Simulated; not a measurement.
Program: an electronic-structure code.

The input (input.yaml):

```yaml
crystal:
  lattice:
    - [5.518261, 0.0, 0.0]
    - [0.0, 7.804, 0.0]
    - [0.0, 0.0, 16.138696]
  atoms:
    - { symbol: Mn, position: [0.76116084, 0.25037443, 0.12832491], spin: 0.5 }
    - { symbol: Mn, position: [0.23804931, 0.24995037, 0.12759267], spin: 0.41 }
    - { symbol: Mn, position: [0.5, 0.0, 0.0619629], spin: 2.14 }
    - { symbol: Zn, position: [0.0, 0.0, 0.0619629] }
    - { symbol: "N", position: [0.5, 0.25, 0.0619629], spin: -0.13 }
    - { symbol: Mn, position: [0.28421232, 0.25334063, 0.27340795], spin: 1.96 }
    - { symbol: Mn, position: [0.71938194, 0.25232097, 0.27815398], spin: 2.05 }
    - { symbol: Mn, position: [0.00032029, 0.00143381, 0.20718662], spin: 1.92 }
    - { symbol: Zn, position: [0.50186355, -0.00710455, 0.21927194] }
    - { symbol: "N", position: [-0.00167572, 0.24905814, 0.2162967], spin: -0.08 }
    - { symbol: Mn, position: [0.76765222, 0.74914514, 0.12547507], spin: 1.12 }
    - { symbol: Mn, position: [0.23215196, 0.74884795, 0.12468149], spin: 1.14 }
    - { symbol: Mn, position: [0.5, 0.5, 0.0619629], spin: 2.1 }
    - { symbol: Zn, position: [0.0, 0.5, 0.0619629] }
    - { symbol: "N", position: [0.5, 0.75, 0.0619629], spin: -0.13 }
    - { symbol: Mn, position: [0.26264746, 0.7501926, 0.28887966], spin: 2.94 }
    - { symbol: Mn, position: [0.74260604, 0.75170384, 0.28939505], spin: 2.92 }
    - { symbol: Mn, position: [0.00057045, 0.49824051, 0.20772931], spin: 1.9 }
    - { symbol: Zn, position: [0.50343546, 0.51061287, 0.21803114] }
    - { symbol: "N", position: [0.00180745, 0.74996941, 0.21322672], spin: -0.07 }
    - { symbol: "N", position: [0.51671124, 0.26281275, 0.38426925] }
    - { symbol: H, position: [0.56786898, 0.15623219, 0.41753007] }
    - { symbol: H, position: [0.5861637, 0.37315429, 0.41029423] }
    - { symbol: H, position: [0.324963, 0.2739905, 0.3932495] }
magnetization:
  spin_polarized: true
basis:
  ecutwfc: 420.0
kpoints:
  mp_grid: { grid: [2, 2, 1] }
hamiltonian:
  xc: lda
scf:
  occupations: { method: gaussian, width: 0.02 }
  lower_state_search: "off"
neb:
  images: 3
  f_tol: 0.03
  initial_path: idpp
  max_iterations: 36
  spring: 2.0
  constraints: [{ sites: [2, 3, 4, 12, 13, 14] }]
  final_atoms:
    - { symbol: Mn, position: [0.76765222, 0.24914514, 0.12547507] }
    - { symbol: Mn, position: [0.23215196, 0.24884795, 0.12468149] }
    - { symbol: Mn, position: [0.5, 0.0, 0.0619629] }
    - { symbol: Zn, position: [0.0, 0.0, 0.0619629] }
    - { symbol: "N", position: [0.5, 0.25, 0.0619629] }
    - { symbol: Mn, position: [0.26264746, 0.2501926, 0.28887966] }
    - { symbol: Mn, position: [0.74260604, 0.25170384, 0.28939505] }
    - { symbol: Mn, position: [0.00057045, -0.00175949, 0.20772931] }
    - { symbol: Zn, position: [0.50343546, 0.01061287, 0.21803114] }
    - { symbol: "N", position: [0.00180745, 0.24996941, 0.21322672] }
    - { symbol: Mn, position: [0.76116084, 0.75037443, 0.12832491] }
    - { symbol: Mn, position: [0.23804931, 0.74995037, 0.12759267] }
    - { symbol: Mn, position: [0.5, 0.5, 0.0619629] }
    - { symbol: Zn, position: [0.0, 0.5, 0.0619629] }
    - { symbol: "N", position: [0.5, 0.75, 0.0619629] }
    - { symbol: Mn, position: [0.28421232, 0.75334063, 0.27340795] }
    - { symbol: Mn, position: [0.71938194, 0.75232097, 0.27815398] }
    - { symbol: Mn, position: [0.00032029, 0.50143381, 0.20718662] }
    - { symbol: Zn, position: [0.50186355, 0.49289545, 0.21927194] }
    - { symbol: "N", position: [-0.00167572, 0.74905814, 0.2162967] }
    - { symbol: "N", position: [0.51671124, 0.76281275, 0.38426925] }
    - { symbol: H, position: [0.56786898, 0.65623219, 0.41753007] }
    - { symbol: H, position: [0.5861637, 0.87315429, 0.41029423] }
    - { symbol: H, position: [0.324963, 0.7739905, 0.3932495] }
  order_check: true
```

Run as:

```bash
$ dft run input.yaml --threads 4 --pin off --max-ram 10240MiB --backend cpu --events-out ev --progress --plain --runs-dir out
```

Q: What happens?

A: It did not converge within its limit.

```
[...]
Error: did not converge after 100 iterations: dr2 = 1.90e-3 (threshold 1.00e-7), under the density mixer `msr1`, which `scf.mixing.algorithm: auto` chose by the deck's other keys (type `scf.mixing.algorithm: msr1` to keep it); raise `scf.max_iter`, which need not help a stalled SCF, or adjust the mixing (`scf.mixing`) or, under a smearing, its width (`scf.occupations.width`, in either direction: another width is another result) — the other mixer that `auto` picks from is left to try …
```

Cost: 3 timed runs behind this (inputs of 24 atoms; 2 unconverged or failed) lasted 1.7 to 4.5 min of wall time each, on 4 threads of Intel Xeon 6975P-C (Granite Rapids). The hosts were shared with other jobs. The program was a development build.
